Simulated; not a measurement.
# KCaHfBiO6: normal modes, part 2 of 3

The task, for KCaHfBiO6: relax the cell and compute the harmonic modes.

DFT PBEsol, scalar-relativistic, plane waves, PAW. Earlier steps stand in the parts before.

**3. Relaxing cell and atoms**

input.yaml reads:

```yaml
crystal:
  lattice:
    - [0.0, 4.16326931, 4.16326931]
    - [4.16326931, 0.0, 4.16326931]
    - [4.16326931, 4.16326931, 0.0]
  atoms:
    - { symbol: K, position: [0.25, 0.25, 0.25] }
    - { symbol: Ca, position: [0.75, 0.75, 0.75] }
    - { symbol: Hf, position: [0.5, 0.5, 0.5] }
    - { symbol: Bi, position: [0.0, 0.0, 0.0] }
    - { symbol: O, position: [0.74738248, 0.25261752, 0.25261752] }
    - { symbol: O, position: [0.25261752, 0.74738248, 0.74738248] }
    - { symbol: O, position: [0.74738248, 0.74738248, 0.25261752] }
    - { symbol: O, position: [0.25261752, 0.25261752, 0.74738248] }
    - { symbol: O, position: [0.25261752, 0.74738248, 0.25261752] }
    - { symbol: O, position: [0.74738248, 0.25261752, 0.74738248] }
basis:
  ecutwfc: 420
kpoints:
  mp_grid: { grid: [6, 6, 6] }
hamiltonian:
  xc: pbesol
scf:
  occupations: { method: gaussian, width: 0.02 }
output:
  forces: true
  stress: true
  eigenvalues: true
relax:
  adjacent_minimum: "off"
  f_tol: 0.005
  max_steps: 80
  cell: { stress_tol: 0.05 }
```

The run is started by

```bash
$ dft run input.yaml --threads 2 --pin off --max-ram 5120MiB --backend cpu --events-out ev --progress --plain --runs-dir out
```

The program printed:

```text
Warning: RAYON_NUM_THREADS=2 ignored (pool sized by the plan → 2); use --threads N
Engine: dft, x86_64-unknown-linux-gnu
Pseudopotentials: kind: paw
Pseudopotential: K, paw, valence charge 9, recommended cutoff 420 eV (normal), K.paw
Pseudopotential: Ca, paw, valence charge 10, recommended cutoff 420 eV (normal), Ca.paw
Pseudopotential: Hf, paw, valence charge 26, recommended cutoff 420 eV (normal), Hf.paw
Pseudopotential: Bi, paw, valence charge 15, recommended cutoff 420 eV (normal), Bi.paw
Pseudopotential: O, paw, valence charge 6, recommended cutoff 420 eV (normal), O.paw
Functional definition: PBEsol
  exchange = pbesol_x
  correlation = pbesol_c
Crystal: 10 atoms, lattice volume = 144.322 Å³
Basis set: ecut = 420 eV, 2741 PW (Γ), exchange–correlation on 80×80×80 points (8 copies of the dense FFT grid, shifted against one another)
Bands: 58, of which v1, the nominal top of the filled ones, is band 48 counted from 1 (47 counted from 0)
Symmetry: 24 space group operations
Space group: F-43m (ITA 216), of the structure as read, at distance tolerance 5.2e-5 Å
k-points: 16 of 216 (time reversal used)
Non-local potential: K, projectors of the file, l = 0: 3, l = 1: 2, l = 2: 2
Non-local potential: Ca, projectors of the file, l = 0: 3, l = 1: 2, l = 2: 2
Non-local potential: Hf, projectors of the file, l = 0: 3, l = 1: 2, l = 2: 2, l = 3: 3
Non-local potential: Bi, projectors of the file, l = 0: 2, l = 1: 2, l = 2: 2, l = 3: 2
Non-local potential: O, projectors of the file, l = 0: 2, l = 1: 2, l = 2: 1
PAW form: soft (Blöchl's): semilocal exchange-correlation on the pseudo side does not see the compensation charge
PAW frozen core: K, regenerated for the run's functional, and the local potential with it (the file was generated under x = pbe(κ = 0.804, μ = 0.2195149727645171), c = pbe(β = 0.06672455060314922))
PAW frozen core: Ca, regenerated for the run's functional, and the local potential with it (the file was generated under x = pbe(κ = 0.804, μ = 0.2195149727645171), c = pbe(β = 0.06672455060314922))
PAW frozen core: Hf, regenerated for the run's functional, and the local potential with it (the file was generated under x = pbe(κ = 0.804, μ = 0.2195149727645171), c = pbe(β = 0.06672455060314922))
PAW frozen core: Bi, regenerated for the run's functional, and the local potential with it (the file was generated under x = pbe(κ = 0.804, μ = 0.2195149727645171), c = pbe(β = 0.06672455060314922))
PAW frozen core: O, regenerated for the run's functional, and the local potential with it (the file was generated under x = pbe(κ = 0.804, μ = 0.2195149727645171), c = pbe(β = 0.06672455060314922))
PAW one-centre angular grid: K, 110 points (default); XC on 64 Gauss nodes
PAW one-centre angular grid: Ca, 110 points (default); XC on 64 Gauss nodes
PAW one-centre angular grid: Hf, 590 points (default); XC on 64 Gauss nodes
PAW one-centre angular grid: Bi, 590 points (default); XC on 64 Gauss nodes
PAW one-centre angular grid: O, 110 points (default); XC on 64 Gauss nodes
Initial density: superposition of atomic densities (neutral atoms: chi_scale 0, normalization atom), corrected by the library's trained network
Initial wavefunctions: pseudopotential atomic-orbital guess
Functional: x = pbesol(κ = 0.804, μ = 0.12345679012345678), c = pbesol(β = 0.046)
SCF iter   1: F=—  HF=-34521.625550 eV  |F-HF|=—  |Δ(HF+E_count)|=         —  Δρ=1.52e-2  dr2=2.79e-1  ethr=1.77e-3  ⟨swp⟩=7.4  Hψ=3846  notcnv=0
preconditioner: auto → Resta (q_TF=auto, 2.549 Å⁻¹)  ε∞=4.1  [insulator: Δε(μ)=1.188 eV  Ē_g=16.826 eV  σ=0.020 eV  W_gap=1.00  n_scr=50 (ndim 8)  ℏωp=29.6 eV  f_vac=0.027  D(μ)=0.00/eV (n_scr^D=0)  ε∞_Penn≈4.1]
SCF iter   2: F=—  HF=-34521.553630 eV  |F-HF|=—  |Δ(HF+E_count)|=   7.19e-2  Δρ=2.99e-3  dr2=6.62e-3  ethr=2.90e-4  ⟨swp⟩=2.9  Hψ=1945  notcnv=0  defer=37
SCF iter   3: F=—  HF=-34521.552603 eV  |F-HF|=—  |Δ(HF+E_count)|=   1.03e-3  Δρ=1.25e-3  dr2=1.64e-3  ethr=6.90e-6  ⟨swp⟩=2.0  Hψ=1558  notcnv=0  defer=37
SCF iter   4: F=—  HF=-34521.552762 eV  |F-HF|=—  |Δ(HF+E_count)|=   1.59e-4  Δρ=4.09e-4  dr2=2.05e-4  ethr=1.71e-6  ⟨swp⟩=2.0  Hψ=1525  notcnv=0  defer=37
SCF iter   5: F=—  HF=-34521.552620 eV  |F-HF|=—  |Δ(HF+E_count)|=   1.42e-4  Δρ=1.46e-4  dr2=2.15e-5  ethr=2.13e-7  ⟨swp⟩=2.0  Hψ=1541  notcnv=0  defer=37
SCF iter   6: F=—  HF=-34521.552651 eV  |F-HF|=—  |Δ(HF+E_count)|=   3.07e-5  Δρ=3.30e-5  dr2=2.11e-6  ethr=2.24e-8  ⟨swp⟩=2.0  Hψ=1620  notcnv=0  defer=37
SCF iter   7: F=—  HF=-34521.552652 eV  |F-HF|=—  |Δ(HF+E_count)|=   8.04e-7  Δρ=6.69e-6  dr2=1.13e-7  ethr=2.19e-9  ⟨swp⟩=2.1  Hψ=1385  notcnv=0  defer=37
SCF iter   8: F=-34521.552652 eV  HF=-34521.552652 eV  |F-HF|=2.54e-9  |Δ(HF+E_count)|=   4.55e-8  Δρ=2.12e-6  dr2=1.33e-8  ethr=1.04e-10  ⟨swp⟩=9.9  Hψ=3789  notcnv=0
SCF 1 converged in 8 iterations: F = -34521.552652 eV  dr2 = 1.33e-8
relax step   1: F+E_penalty+E_count = -34521.55265157 eV  Δ(F+E_penalty+E_count) = +0.000e0 eV  max|allowed force component| = 2.470e-1 eV/Å  Δτ_max = 0.0000 Å  P = -4.932 GPa  Ω = 144.322 Å³  (8 SCF iters, dr2 threshold 1.00e-7 eV, accepted)
Crystal: 10 atoms, lattice volume = 137.877 Å³
Basis set: ecut = 420 eV, 2733 PW (Γ), exchange–correlation on 80×80×80 points (8 copies of the dense FFT grid, shifted against one another)
Initial density: handed on by an earlier stage of this run
Initial wavefunctions: those handed on with the density
iter 1 solved again at ethr=7.13e-5 eV; its pass at ethr=3.10e-3 eV (dr2=6.85e-2 eV) is discarded
SCF iter   1: F=—  HF=-34521.676275 eV  |F-HF|=—  |Δ(HF+E_count)|=         —  Δρ=6.03e-3  dr2=7.08e-2  ethr=7.13e-5  ⟨swp⟩=2.9  Hψ=4127  notcnv=0
preconditioner: auto → Resta (q_TF=auto, 2.569 Å⁻¹)  ε∞=4.1  [insulator: Δε(μ)=1.865 eV  Ē_g=17.099 eV  σ=0.020 eV  W_gap=1.00  n_scr=50 (ndim 8)  ℏωp=30.3 eV  f_vac=0.017  D(μ)=0.00/eV (n_scr^D=0)  ε∞_Penn≈4.1]
SCF iter   2: F=—  HF=-34521.657944 eV  |F-HF|=—  |Δ(HF+E_count)|=   1.83e-2  Δρ=2.14e-3  dr2=9.93e-3  ethr=7.13e-5  ⟨swp⟩=3.1  Hψ=1465  notcnv=0
SCF iter   3: F=—  HF=-34521.655310 eV  |F-HF|=—  |Δ(HF+E_count)|=   2.63e-3  Δρ=8.17e-4  dr2=9.27e-4  ethr=1.03e-5  ⟨swp⟩=3.0  Hψ=1561  notcnv=0
SCF iter   4: F=—  HF=-34521.655194 eV  |F-HF|=—  |Δ(HF+E_count)|=   1.16e-4  Δρ=3.20e-4  dr2=1.33e-4  ethr=9.65e-7  ⟨swp⟩=2.0  Hψ=1696  notcnv=0
SCF iter   5: F=—  HF=-34521.655260 eV  |F-HF|=—  |Δ(HF+E_count)|=   6.57e-5  Δρ=1.30e-4  dr2=2.35e-5  ethr=1.39e-7  ⟨swp⟩=2.0  Hψ=1328  notcnv=0
SCF iter   6: F=—  HF=-34521.655237 eV  |F-HF|=—  |Δ(HF+E_count)|=   2.29e-5  Δρ=3.95e-5  dr2=2.60e-6  ethr=2.45e-8  ⟨swp⟩=2.1  Hψ=1677  notcnv=0
SCF iter   7: F=-34521.655237 eV  HF=-34521.655237 eV  |F-HF|=1.30e-7  |Δ(HF+E_count)|=   1.50e-7  Δρ=1.36e-5  dr2=4.14e-7  ethr=1.04e-9  ⟨swp⟩=8.1  Hψ=4417  notcnv=0
SCF 2 converged in 7 iterations: F = -34521.655237 eV  dr2 = 4.14e-7
relax step   2: F+E_penalty+E_count = -34521.65523698 eV  Δ(F+E_penalty+E_count) = -1.026e-1 eV  max|allowed force component| = 5.501e-2 eV/Å  Δτ_max = 0.0108 Å  P = +1.608 GPa  Ω = 137.877 Å³  energy of the carried Pulay correction = +2.319e-2 eV  (7 SCF iters, dr2 threshold 1.00e-6 eV, accepted)
Crystal: 10 atoms, lattice volume = 139.400 Å³
iter 1 solved again at ethr=5.18e-6 eV; its pass at ethr=3.10e-3 eV (dr2=4.97e-3 eV) is discarded
SCF iter   1: F=—  HF=-34521.658353 eV  |F-HF|=—  |Δ(HF+E_count)|=         —  Δρ=1.49e-3  dr2=4.50e-3  ethr=5.18e-6  ⟨swp⟩=2.9  Hψ=3867  notcnv=0
preconditioner: auto → Resta (q_TF=auto, 2.564 Å⁻¹)  ε∞=4.1  [insulator: Δε(μ)=1.719 eV  Ē_g=17.036 eV  σ=0.020 eV  W_gap=1.00  n_scr=50 (ndim 8)  ℏωp=30.2 eV  f_vac=0.020  D(μ)=0.00/eV (n_scr^D=0)  ε∞_Penn≈4.1]
SCF iter   2: F=—  HF=-34521.657187 eV  |F-HF|=—  |Δ(HF+E_count)|=   1.17e-3  Δρ=5.17e-4  dr2=6.14e-4  ethr=4.69e-6  ⟨swp⟩=2.0  Hψ=1217  notcnv=0
SCF iter   3: F=—  HF=-34521.657028 eV  |F-HF|=—  |Δ(HF+E_count)|=   1.58e-4  Δρ=2.12e-4  dr2=6.66e-5  ethr=6.40e-7  ⟨swp⟩=2.0  Hψ=1246  notcnv=0
SCF iter   4: F=—  HF=-34521.657015 eV  |F-HF|=—  |Δ(HF+E_count)|=   1.34e-5  Δρ=8.11e-5  dr2=8.85e-6  ethr=6.94e-8  ⟨swp⟩=2.0  Hψ=1696  notcnv=0
SCF iter   5: F=—  HF=-34521.657019 eV  |F-HF|=—  |Δ(HF+E_count)|=   4.09e-6  Δρ=3.74e-5  dr2=1.84e-6  ethr=9.22e-9  ⟨swp⟩=2.0  Hψ=1328  notcnv=0
SCF iter   6: F=-34521.657018 eV  HF=-34521.657018 eV  |F-HF|=4.92e-8  |Δ(HF+E_count)|=   1.27e-6  Δρ=9.43e-6  dr2=1.55e-7  ethr=1.04e-9  ⟨swp⟩=8.6  Hψ=4741  notcnv=0
SCF 3 converged in 6 iterations: F = -34521.657018 eV  dr2 = 1.55e-7
relax step   3: F+E_penalty+E_count = -34521.65701768 eV  Δ(F+E_penalty+E_count) = -1.781e-3 eV  max|allowed force component| = 1.051e-2 eV/Å  Δτ_max = 0.0021 Å  P = -0.100 GPa  Ω = 139.400 Å³  energy of the carried Pulay correction = +1.761e-2 eV  (6 SCF iters, dr2 threshold 1.00e-6 eV, accepted)
[... 8 lines left out ...]
relax step   4: F+E_penalty+E_count = -34521.65739344 eV  Δ(F+E_penalty+E_count) = -3.758e-4 eV  max|allowed force component| = 7.850e-4 eV/Å  Δτ_max = 0.0003 Å  P = -0.002 GPa  Ω = 139.308 Å³  energy of the carried Pulay correction = +1.795e-2 eV  (4 SCF iters, dr2 threshold 2.52e-8 eV, accepted)
[... 10 lines left out ...]
relax step   5: F+E_penalty+E_count = -34521.64311800 eV  Δ(F+E_penalty+E_count) = +1.428e-2 eV  max|allowed force component| = 8.951e-4 eV/Å  Δτ_max = 0.0000 Å  P = -0.197 GPa  Ω = 139.308 Å³  stress off target by 1.97e-1 GPa  SCF on the basis re-selected at this cell (its energy is not comparable with the rows above)  (6 SCF iters)
[... 10 lines left out ...]
relax step   6: F+E_penalty+E_count = -34521.64385215 eV  Δ(F+E_penalty+E_count) = -7.341e-4 eV  max|allowed force component| = 1.478e-3 eV/Å  Δτ_max = 0.0001 Å  P = -0.004 GPa  Ω = 139.131 Å³  energy of the carried Pulay correction = +6.231e-4 eV  (5 SCF iters, dr2 threshold 9.74e-8 eV, accepted)
iter 1 solved again at ethr=2.93e-7 eV; its pass at ethr=3.10e-3 eV (dr2=2.81e-4 eV) is discarded
SCF iter   1: F=—  HF=-34521.642904 eV  |F-HF|=—  |Δ(HF+E_count)|=         —  Δρ=1.74e-5  dr2=1.08e-7  ethr=2.93e-7  ⟨swp⟩=3.1  Hψ=6398  notcnv=0
eigensolver tolerance schedule: the retry pair's looser diagonalisation over-reported the residual by 2597.27 of it (diagonalisation noise at 0.33 of the residual, at the tolerance the schedule requests for it); recorded, not acted on — ethr = c·dr2/N_el stays at c = 1.0e-1
preconditioner: auto → Resta (q_TF=auto, 2.565 Å⁻¹)  ε∞=4.1  [insulator: Δε(μ)=1.745 eV  Ē_g=17.048 eV  σ=0.020 eV  W_gap=1.00  n_scr=50 (ndim 8)  ℏωp=30.2 eV  f_vac=0.020  D(μ)=0.00/eV (n_scr^D=0)  ε∞_Penn≈4.1]
SCF iter   2: F=—  HF=-34521.642930 eV  |F-HF|=—  |Δ(HF+E_count)|=   2.65e-5  Δρ=7.94e-6  dr2=3.37e-8  ethr=1.13e-10  ⟨swp⟩=3.1  Hψ=2386  notcnv=0
SCF iter   3: F=—  HF=-34521.642930 eV  |F-HF|=—  |Δ(HF+E_count)|=   6.23e-9  Δρ=4.50e-6  dr2=7.84e-9  ethr=3.51e-11  ⟨swp⟩=2.0  Hψ=1562  notcnv=0
SCF iter   4: F=—  HF=-34521.642930 eV  |F-HF|=—  |Δ(HF+E_count)|=   6.79e-9  Δρ=1.29e-6  dr2=1.16e-9  ethr=8.17e-12  ⟨swp⟩=2.0  Hψ=1322  notcnv=0
SCF iter   5: F=—  HF=-34521.642930 eV  |F-HF|=—  |Δ(HF+E_count)|=  7.28e-12  Δρ=2.91e-7  dr2=2.78e-10  ethr=1.21e-12  ⟨swp⟩=2.0  Hψ=1696  notcnv=0
SCF iter   6: F=-34521.642930 eV  HF=-34521.642930 eV  |F-HF|=4.37e-11  |Δ(HF+E_count)|=  1.46e-11  Δρ=1.48e-7  dr2=4.69e-11  ethr=1.00e-12  ⟨swp⟩=5.1  Hψ=3217  notcnv=0
SCF 7 converged in 6 iterations: F = -34521.642930 eV  dr2 = 4.69e-11
relax step   7: F+E_penalty+E_count = -34521.64292999 eV  Δ(F+E_penalty+E_count) = +9.222e-4 eV  max|allowed force component| = 1.379e-3 eV/Å  Δτ_max = 0.0000 Å  P = -0.009 GPa  Ω = 139.131 Å³  stress off target by 8.51e-3 GPa  SCF on the basis re-selected at this cell (its energy is not comparable with the rows above)  (6 SCF iters)
basis re-selected at this cell: Δ(F+E_penalty+E_count) = +9.222e-4 eV, ΔP = -0.005 GPa vs the last step (what re-selecting the basis moved, of the pressure what is left beyond the Pulay correction that the steps carried, after the strain that the cell walked since its last selection, with what the two solves' SCF thresholds leave and, on support functions, any second-order correction that the steps lacked; it is no measure of the basis error at this ecutwfc). This SCF's stress stands 8.51e-3 GPa from its target on what of the cell is left free (relax.cell.stress_tol is 5.00e-2 GPa) and its largest allowed force component is 1.38e-3 eV/Å (relax.f_tol is 5.00e-3 eV/Å): within both
SCF converged after 6 iterations
Free energy (F): -34521.642930 eV
Harris-Foulkes:  -34521.642930 eV  (|F-HF|=4.37e-11)
Internal energy: -34521.642930 eV  (E = F + TS)
E sigma→0 (E₀):  -34521.642930 eV
Fermi energy:    9.825264 eV
--- Per-component energies (eV) ---
  E_band       = -396.207704
  E_kinetic    = 2303.889863
  E_local      = -11576.630897  (includes V_loc(G=0)·N_el)
  E_nonlocal   = -294.435377
  E_hartree    = 4830.338716
  E_xc         = -1150.545260
  E_vxc        = -1300.902971  (∫ρ·V_xc dr)
  E_paw        = -19839.383631  (= ΣΔE_a)
  E_vpaw       = 811.179872  (= ΣTr[D̂ρ^β])
  E_aug_tail   = 0.014368  (compensation charges beyond the density's cutoff)
  E_ewald      = -8796.669962
  E_core_change = 1.779251  (= ΣΔE_core)
  E_smearing   = -0.000000  (= −TS)
  E_closure    = 0.000000  (closes the sum)
  Σ components = -34521.642930   (vs F -34521.642930, Δ=0.00e0)
--- Forces (eV/Å), atoms counted from 1 ---
  atom   1  K      0.00000000    -0.00000000    -0.00000000
  atom   2  Ca    -0.00000000     0.00000000     0.00000000
  atom   3  Hf    -0.00000000     0.00000000     0.00000000
  atom   4  Bi     0.00000000    -0.00000000    -0.00000000
  atom   5  O      0.00137936    -0.00000000    -0.00000000
  atom   6  O     -0.00137936     0.00000000     0.00000000
  atom   7  O      0.00000000     0.00000000    -0.00137936
  atom   8  O     -0.00000000    -0.00000000     0.00137936
  atom   9  O     -0.00000000     0.00137936    -0.00000000
  atom  10  O      0.00000000    -0.00137936     0.00000000
  max |Σ_I F_I| component: 1.21e-17 eV/Å
--- Stress (GPa, compression-positive) ---
       -0.008515      -0.000000      -0.000000
       -0.000000      -0.008515       0.000000
       -0.000000      -0.000000      -0.008515
  P = ⅓ Tr σ = -0.0085 GPa (-0.085 kbar)
--- Band table (eV; the first three rows and the last of 16) ---
  k-point 0: bands = ["-50.9734", "-30.8581", "-19.9032", "-19.9032", "-19.9032", "-18.1577", "-13.2057", "-13.2057", "-12.6334", "-12.6334", "-12.6334", "-11.8873", "-11.8873", "-11.8873", "-9.0866", "-7.2207", "-7.2207", "-7.2207", "-6.6151", "-6.6151", "-1.8760", "-1.8760", "-1.8760", "-0.8099", "-0.8099", "-0.8099", "-0.8018", "-0.8018", "-0.8018", "-0.8004", "-0.4234", "5.0111", "5.0111", "5.0111", "5.8535", "5.8535", "5.8535", "6.2522", "6.2522", "7.9462", "7.9462", "7.9462", "8.1064", "8.1064", "8.1064", "8.9529", "8.9529", "8.9529", "10.7412", "13.6496", "13.6496", "13.6496", "13.9443", "13.9443", "13.9605", "15.0928", "15.0928", "15.0928"]
  k-point 1: bands = ["-50.9734", "-30.8581", "-19.9040", "-19.9034", "-19.9034", "-18.1567", "-13.2025", "-13.2025", "-12.6329", "-12.6329", "-12.6318", "-11.8953", "-11.8884", "-11.8884", "-9.0006", "-7.3660", "-7.3559", "-7.3559", "-6.4623", "-6.4623", "-1.8635", "-1.8635", "-1.8341", "-0.8757", "-0.8040", "-0.8040", "-0.8019", "-0.8019", "-0.8018", "-0.8001", "-0.1292", "4.6892", "4.6892", "4.7238", "5.8380", "5.8744", "5.8744", "6.6441", "6.6441", "7.6712", "7.7657", "7.7657", "8.0034", "8.1705", "8.1705", "8.7949", "8.7949", "8.8822", "11.2324", "13.7267", "13.7762", "13.7762", "14.1251", "14.1251", "14.2514", "15.1442", "15.1867", "15.1867"]
  k-point 2: bands = ["-50.9734", "-30.8581", "-19.9056", "-19.9037", "-19.9037", "-18.1548", "-13.1961", "-13.1961", "-12.6319", "-12.6319", "-12.6286", "-11.9107", "-11.8906", "-11.8906", "-8.7776", "-7.7001", "-7.5375", "-7.5375", "-6.2449", "-6.2449", "-1.8380", "-1.8380", "-1.7480", "-0.9265", "-0.8020", "-0.8020", "-0.8017", "-0.7996", "-0.7913", "-0.7913", "0.4397", "4.1043", "4.2444", "4.2444", "5.8465", "6.0437", "6.0437", "6.9707", "7.0859", "7.0859", "7.4740", "7.4740", "8.1584", "8.2836", "8.2836", "8.4814", "8.4814", "8.6999", "12.0507", "13.8892", "13.9128", "13.9128", "14.5643", "14.6124", "14.6124", "15.3519", "15.3519", "15.5697"]
  k-point 15: bands = ["-50.9734", "-30.8580", "-19.9056", "-19.9044", "-19.9038", "-18.1526", "-13.2137", "-13.1988", "-12.6297", "-12.6295", "-12.6272", "-11.9151", "-11.9019", "-11.8979", "-8.7914", "-7.6419", "-7.2677", "-7.2195", "-6.8224", "-6.3594", "-1.7800", "-1.7609", "-1.7191", "-0.8525", "-0.8180", "-0.8112", "-0.8023", "-0.8020", "-0.8018", "-0.7989", "0.0869", "4.2106", "5.1448", "5.2984", "5.6791", "6.1474", "6.2649", "6.6252", "6.9507", "7.0518", "7.3250", "7.3532", "7.4274", "7.6815", "7.7979", "7.8513", "8.1668", "8.7120", "11.2204", "14.3761", "14.5248", "14.7119", "14.8842", "15.0223", "15.0724", "15.4549", "15.5472", "16.3729"]
--- Relaxed structure (5 steps of the walk, 5 accepted, 2 SCFs on fresh bases) ---
  F+E_penalty+E_count = -34521.64292999 eV   max|allowed force component| = 1.379e-3 eV/Å   (the final SCF, on the basis selected at the relaxed cell)
  cell:  # Å, volume = 139.1308 Å³
    - [3.210084380724221e-33, 4.112738675371865, 4.112738675371865]
    - [4.112738675371865, -2.7769777579280973e-33, 4.112738675371865]
    - [4.112738675371865, 4.112738675371865, 4.764172850757377e-33]
  atoms:
    - { symbol: K, position: [0.25, 0.25, 0.25] }
    - { symbol: Ca, position: [0.75, 0.75, 0.75] }
    - { symbol: Hf, position: [0.5, 0.5, 0.5] }
    - { symbol: Bi, position: [8.626440974480882e-21, -8.138151862716189e-22, 4.882891117630427e-22] }
    - { symbol: O, position: [0.748470324152221, 0.25152967584777897, 0.25152967584777897] }
    - { symbol: O, position: [0.25152967584777897, 0.748470324152221, 0.748470324152221] }
    - { symbol: O, position: [0.748470324152221, 0.748470324152221, 0.25152967584777897] }
    - { symbol: O, position: [0.25152967584777897, 0.25152967584777897, 0.748470324152221] }
    - { symbol: O, position: [0.25152967584777897, 0.748470324152221, 0.25152967584777897] }
    - { symbol: O, position: [0.748470324152221, 0.25152967584777897, 0.748470324152221] }
```

It took 29 s on 2 threads of Intel Xeon 6975P-C (Granite Rapids), shared host; peak memory 0.58 GiB.

Relaxation path:

| step | energy from step 1 (eV/cell) | largest force component (eV/Å) | pressure (GPa) | volume (Å³) |
| --- | --- | --- | --- | --- |
| 1 | 0.0000 | 0.2470 | -4.93 | 144.32 |
| 2 | -0.1026 | 0.0550 | 1.61 | 137.88 |
| 3 | -0.1044 | 0.0105 | -0.10 | 139.40 |
| 4 | -0.1047 | 0.0008 | 0.00 | 139.31 |
| 5 | -0.0905 | 0.0009 | -0.20 | 139.31 |
| 6 | -0.0912 | 0.0015 | 0.00 | 139.13 |
| 7 | -0.0903 | 0.0014 | -0.01 | 139.13 |

Step 1 is the start. Steps 5, 7 each repeat the geometry before them on a plane-wave basis chosen anew, so the energy can jump there without any move.

Lengths and angles in the start's conventional setting:

|  | before | after | change |
| --- | --- | --- | --- |
| a (Å) | 8.327 | 8.225 | -1.2 % |
| b (Å) | 8.327 | 8.225 | -1.2 % |
| c (Å) | 8.327 | 8.225 | -1.2 % |
| volume (Å³/atom) | 14.43 | 13.91 | -3.6 % |
| shortest distance (Å) | 2.060 | 2.044 | -0.8 % |
| space group (0.01 Å) | F-43m | F-43m | same |

The run keeps the 24 symmetry operations of the start, so it could not have lowered the symmetry.

[end of part 2 of 3]
